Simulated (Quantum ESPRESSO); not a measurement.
## SrMg under changes of volume

One of the cells (39.877 Å³/atom); the others are scaled copies at fixed shape and fractional positions:

```
Sr Mg
1.0
     2.04181    1.17884    5.52242
    -2.04181    1.17884    5.52242
     0.00000   -2.35768    5.52242
Sr Mg
1 1
Direct
  0.50000 0.50000 0.50000
  0.00000 0.00000 0.00000
```

The cell comes from a database or a generator and needn't be the stable form of this composition.

* Program: Quantum ESPRESSO 7.5
* Functional: PBE
* Potentials or basis: SSSP 1.3 efficiency PBE
* Cutoff: 748 eV
* Density cutoff: 5987 eV
* k mesh: 8 × 8 × 8
* Occupations: fermi-dirac, width 0.05 eV
* Spin: no spin polarisation

```tsv
volume (Å³/atom)	energy over the lowest point (meV/atom)	pressure (GPa)
37.484	9.55	1.2
38.282	4.45	0.8
39.079	1.33	0.4
39.877	0.00	0.1
40.674	0.32	-0.2
41.472	2.14	-0.5
42.269	?	?
```

Q: What does the run at 42.269 Å³/atom give?

A: Energy over the lowest point 5.34 meV/atom; pressure -0.8 GPa.

Worked out: A Birch-Murnaghan fit of order 3 (a polynomial in V^(-2/3)) to the other rows has its minimum at 40.11 Å³/atom with B0 = V·E''(V) = 16.2 GPa and B' = 3.5 at fixed shape and positions, which overstates the stiffness. It gives 5.33 meV/atom at 42.269 Å³/atom, against the run's 5.34, and -dE/dV = -0.8 GPa, against -0.8.

Energies are extrapolated to zero smearing.

Cost: 7 timed runs behind this (PBE single point; inputs of 2 atoms) took 58 to 73 s of wall time each (median 59 s), on one thread of Intel Xeon Platinum 8488C (Sapphire Rapids). Launch command: `OMP_NUM_THREADS=1 pw.x -in pw.in > pw.out`. The hosts were shared, so the times are rough.
